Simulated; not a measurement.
# ZrSeS: trial inputs, part 2 of 2

Aim: change settings of a sound input for ZrSeS at random, sound and unsound, see how each run ends, and step back from each failure until it runs.

DFT PBE, scalar-relativistic, plane waves, PAW for the reference; the trials change it, as their inputs show. The steps go on from the part before.

These settings were drawn at random to show what each does; none of the numbers is a converged property of the crystal.

The input of step 2, to which the differences refer:

```yaml
crystal:
  lattice:
    - [3.7500238339, 0.0, 0.0]
    - [-1.8750119169, 3.2476159049, 0.0]
    - [0.0, 0.0, 6.2348208942]
  atoms:
    - { symbol: Zr, position: [0.66666667, 0.33333333, 0.01250955] }
    - { symbol: Se, position: [0.33333333, 0.66666667, 0.75337843] }
    - { symbol: S, position: [0.0, 0.0, 0.23411203] }
basis:
  ecutwfc: 420
kpoints:
  mp_grid: { grid: [6, 6, 4] }
hamiltonian:
  xc: pbe
scf:
  occupations: { method: gaussian, width: 0.1 }
output:
  forces: true
  stress: true
  eigenvalues: true
```

## Step 8: Trial 5

File input.yaml:

```yaml
crystal:
  lattice:
    - [3.7500238339, 0.0, 0.0]
    - [-1.8750119169, 3.2476159049, 0.0]
    - [0.0, 0.0, 6.2348208942]
  atoms:
    - { symbol: Zr, position: [0.6666666667, 0.3333333333, 0.01250955], spin: 3.0 }
    - { symbol: Se, position: [0.3333333333, 0.6666666667, 0.75337843] }
    - { symbol: S, position: [0.0, 0.0, 0.23411203] }
basis:
  ecutwfc: 420
kpoints:
  mp_grid: { grid: [3, 3, 2] }
hamiltonian:
  xc: pbe
scf:
  occupations: { method: fixed }
  lower_state_search: "off"
output:
  forces: true
  stress: true
  eigenvalues: true
  populations: true
magnetization:
  spin_polarized: true
```

Run with:

```console
dft run input.yaml --threads 1 --pin off --max-ram 1331MiB --backend cpu --events-out ev --progress --plain --runs-dir out
```

Log:

```text
Error: inconsistent input (scf.occupations.method, magnetization): a σ = 0 step fill (method: fixed, or a smearing width below the step floor) with no hard lock on the total moment puts the same N_el/2 bands in each spin channel, which gives a total moment of zero, but the starting moments sum to +3.0000 μB; make the starting moments (crystal.atoms[].spin / magnetization.per_species / magnetization.initial_magnetization) sum to zero, or set magnetization.spin_locking.lock_magnetization: hard with an even integer magnetization.initial_magnetization, or use a smearing method with a finite width, such as fermi_dirac
```

Run time: 0.64 s. Hardware: 1 thread, shared host; peak memory 0.09 GiB.

The program refuses the input.

## Step 9: Trial 5, with the occupations set back

Edit input.yaml of step 8 so:

```diff
@@ -16,3 +16,3 @@
 scf:
-  occupations: { method: fixed }
+  occupations: { method: gaussian, width: 0.1 }
   lower_state_search: "off"
```

Run with:

```console
dft run input.yaml --threads 1 --pin off --max-ram 1331MiB --backend cpu --events-out ev --progress --plain --runs-dir out
```

Log (excerpt; [...] marks lines left out):

```text
Warning: RAYON_NUM_THREADS=1 ignored (pool sized by the plan → 1); use --threads N
[...]
Pseudopotentials: kind: paw
Pseudopotential: Zr, paw, valence charge 12, recommended cutoff 420 eV (normal), Zr.paw
Pseudopotential: Se, paw, valence charge 16, recommended cutoff 420 eV (normal), Se.paw
Pseudopotential: S, paw, valence charge 6, recommended cutoff 420 eV (normal), S.paw
Functional definition: PBE
[...]
Crystal: 3 atoms, lattice volume = 75.932 Å³
Basis set: ecut = 420 eV, 1521 PW (Γ), exchange–correlation on 54×54×90 points (8 copies of the dense FFT grid, shifted against one another)
Bands: 23, of which v1, the nominal top of the filled ones, is band 17 counted from 1 (16 counted from 0)
Symmetry: 6 space group operations
Space group: P3m1 (ITA 156), of the structure as read, at distance tolerance 4.2e-5 Å
Magnetic group: BNS 156.49 (UNI 1279), of the structure as read, at distance tolerance 4.2e-5 Å
k-points: 6 of 18 (time reversal used)
[...]
Starting moments: Σ|m| = 3 μB on 1 of 3 sites
[...]
WARN: the starting moments were not kept: the SCF closed with an absolute magnetisation of 3.3e-6 μB, where they sum to 3 μB in size (1 site). That is at most 0.1 of that sum. Measured as dr2_m measures the in/out step, that magnetisation stands 9.6e-13 eV from none, at or under the [...]
Magnetization: 0.0000 μB (17.0000 up, 17.0000 down)
Absolute magnetization: 0.0000 μB (∫|ρ↑−ρ↓|, with the PAW one-centre terms)
Spin contamination: 0.0000 ħ² per cell (⟨S²⟩ above its minimum at these occupations)
Per-site moments (μB) at R_I (Å): [(6.770457223161478e-7, 1.059452363887355), (-6.455681186405618e-7, 1.1143487021023395), (-2.3889647451850515e-7, 1.059452363887355)]
Free energy (F): -10559.141131 eV
[...]
E sigma→0 (E₀):  -10559.141131 eV
Fermi energy:    7.827923 eV
[...]
--- Forces (eV/Å), atoms counted from 1 ---
  atom   1  Zr     0.00000000    -0.00000000     0.00740812
  atom   2  Se    -0.00000000     0.00000000     0.05531137
  atom   3  S      0.00000000    -0.00000000    -0.06271934
[...]
--- Stress (GPa, compression-positive) ---
        1.671169      -0.000000      -0.000000
       -0.000000       1.671169       0.000000
       -0.000000       0.000000       0.477026
  P = ⅓ Tr σ = 1.2731 GPa (12.731 kbar)
--- Band table (eV; the first three rows and the last of 12) ---
[... band rows left out ...]
[...]
--- Löwdin populations: 3 sites ---
  site symbol       q [e]    m [muB]
     0     Zr     11.1858     0.0000
     1     Se     16.3221    -0.0000
     2      S      6.3678    -0.0000
  spilling = 0.003656 (of n_electrons = 34.000000)
```

It took 11 s on 1 thread of an x86-64 CPU, shared host; peak memory 0.36 GiB.

The run converges in 15 SCF iterations on 6 irreducible k-points: energy 66.9 meV per atom above the reference, pressure 1.27 GPa, largest force 0.063 eV/Å, gap between the k-points 0.80 eV, cell moment 0.00 μB. It warns that the starting moments were lost.

## Step 10: Trial 6

File input.yaml:

```yaml
crystal:
  lattice:
    - [3.7500238339, 0.0, 0.0]
    - [-1.8750119169, 3.2476159049, 0.0]
    - [0.0, 0.0, 6.2348208942]
  atoms:
    - { symbol: Zr, position: [0.6666666667, 0.3333333333, 0.01250955] }
    - { symbol: Se, position: [0.3333333333, 0.6666666667, 0.75337843] }
    - { symbol: S, position: [0.0, 0.0, 0.23411203] }
basis:
  ecutwfc: 420
kpoints:
  mp_grid: { grid: [3, 3, 1], shift: [0.25, 0.25, 0.25] }
hamiltonian:
  xc: pbe
scf:
  occupations: { method: gaussian, width: 0.1 }
  lower_state_search: true
  max_iter: 95
output:
  forces: true
  stress: true
  eigenvalues: true
```

Run with:

```console
dft run input.yaml --threads 1 --pin off --max-ram 1331MiB --backend cpu --events-out ev --progress --plain --runs-dir out
```

Log:

```text
Error: YAML parse error: error: line 18 column 3: unknown variant `true`, expected one of off, light, standard, full
  --> <input>:18:3
   |
16 | scf:
17 |   occupations: { method: gaussian, width: 0.1 }
18 |   lower_state_search: true
   |   ^ unknown variant `true`, expected one of off, light, standard, full
19 |   max_iter: 95
20 | output:
   |
```

Run time: 0.05 s. Hardware: 1 thread, shared host; peak memory 0.05 GiB.

The program refuses the input.

## Step 11: Trial 6, with the search for lower states set back

Edit input.yaml of step 10 so:

```diff
@@ -17,3 +17,2 @@
   occupations: { method: gaussian, width: 0.1 }
-  lower_state_search: true
   max_iter: 95
```

Run with:

```console
dft run input.yaml --threads 1 --pin off --max-ram 1331MiB --backend cpu --events-out ev --progress --plain --runs-dir out
```

Log (excerpt; [...] marks lines left out):

```text
Warning: crystal.symmetry: narrowed to the stabiliser of the k-point mesh — unitary ops 6 → 1; excluded 5 operations that carry the 3×3×1 mesh (shift [0.25, 0.25, 0.25]) neither onto itself nor onto its reverse (the run samples exactly the mesh kpoints.mp_grid names, as under [...]
Warning: RAYON_NUM_THREADS=1 ignored (pool sized by the plan → 1); use --threads N
[...]
Pseudopotentials: kind: paw
Pseudopotential: Zr, paw, valence charge 12, recommended cutoff 420 eV (normal), Zr.paw
Pseudopotential: Se, paw, valence charge 16, recommended cutoff 420 eV (normal), Se.paw
Pseudopotential: S, paw, valence charge 6, recommended cutoff 420 eV (normal), S.paw
Functional definition: PBE
[...]
Crystal: 3 atoms, lattice volume = 75.932 Å³
Basis set: ecut = 420 eV, 1521 PW (Γ), exchange–correlation on 54×54×90 points (8 copies of the dense FFT grid, shifted against one another)
Bands: 21, of which v1, the nominal top of the filled ones, is band 17 counted from 1 (16 counted from 0)
Symmetry: 1 space group operations
k-points: 9
[...]
SCF iter   1: F=—  HF=-10559.429368 eV  |F-HF|=—  |Δ(HF+E_count)|=         —  Δρ=2.36e-3  dr2=5.19e-3  ethr=1.77e-3  ⟨swp⟩=5.2  Hψ=890  notcnv=0
[...]
SCF iter   6: F=-10559.428470 eV  HF=-10559.428470 eV  |F-HF|=4.90e-8  |Δ(HF+E_count)|=   2.39e-8  Δρ=8.22e-6  dr2=6.01e-8  ethr=2.94e-10  ⟨swp⟩=3.0  Hψ=851  notcnv=0
[...]
SCF converged after 6 iterations
Free energy (F): -10559.428470 eV
[...]
E sigma→0 (E₀):  -10559.428470 eV
Fermi energy:    7.623565 eV
[...]
--- Forces (eV/Å), atoms counted from 1 ---
  atom   1  Zr    -0.02802904     0.01468218     0.12251182
  atom   2  Se     0.01278801    -0.01564291    -0.19595362
  atom   3  S      0.01521806     0.00097477     0.07328571
[...]
--- Stress (GPa, compression-positive) ---
       -0.379712      -0.323911       0.006433
       -0.323910      -0.541779      -0.013037
        0.006433      -0.013037       1.500734
  P = ⅓ Tr σ = 0.1931 GPa (1.931 kbar)
--- Band table (eV; the first three rows and the last of 9) ---
  k-point 0: bands = ["-41.8833", "-39.2218", "-39.2210", "-39.2126", "-39.2072", "-39.2021", "-19.9169", "-19.8650", "-19.8202", "-5.2688", "-4.4266", "3.4875", "4.2457", "4.5903", "6.0968", "6.6997", "6.7654", "8.9363", "9.0236", "9.9280", "11.5055"]
[...]
```

It took 4.4 s on 1 thread of an x86-64 CPU, shared host; peak memory 0.34 GiB.

The run converges in 6 SCF iterations on 9 irreducible k-points: energy 28.9 meV per atom below the reference, pressure 0.19 GPa, largest force 0.197 eV/Å, gap between the k-points 1.54 eV. It warns that the mesh lowers the symmetry.

## Step 12: The trials side by side

This closing draws on all 2 parts.

| trial | keys drawn | first outcome | set back | last run, energy against the reference (per atom) | its CPU time |
| --- | --- | --- | --- | --- | --- |
| 1 | the wavefunction cutoff | converged | none | 0.00 meV | 7.5 s |
| 2 | the dispersion correction, the k-points, the density cutoff, the symmetry keys, the functional | converged | none | n/a | 4.8 s |
| 3 | the charge, the functional | converged | none | n/a | 9.4 s |
| 4 | the structure, the wavefunction cutoff, the mixing | refused | the wavefunction cutoff | 0.00 meV | 7.8 s |
| 5 | the k-points, the occupations, the spin settings | refused | the occupations | 66.9 meV | 8.4 s |
| 6 | the k-points, the search for lower states | refused | the search for lower states | -28.9 meV | 3.6 s |

Of the 6 drawn inputs in this table 3 converged at once. Energies (at zero smearing) are compared only where functional, U, dispersion, potentials, charge, fields and number of atoms are the reference's. These settings were drawn at random to show what each does; none of the numbers is a converged property of the crystal.
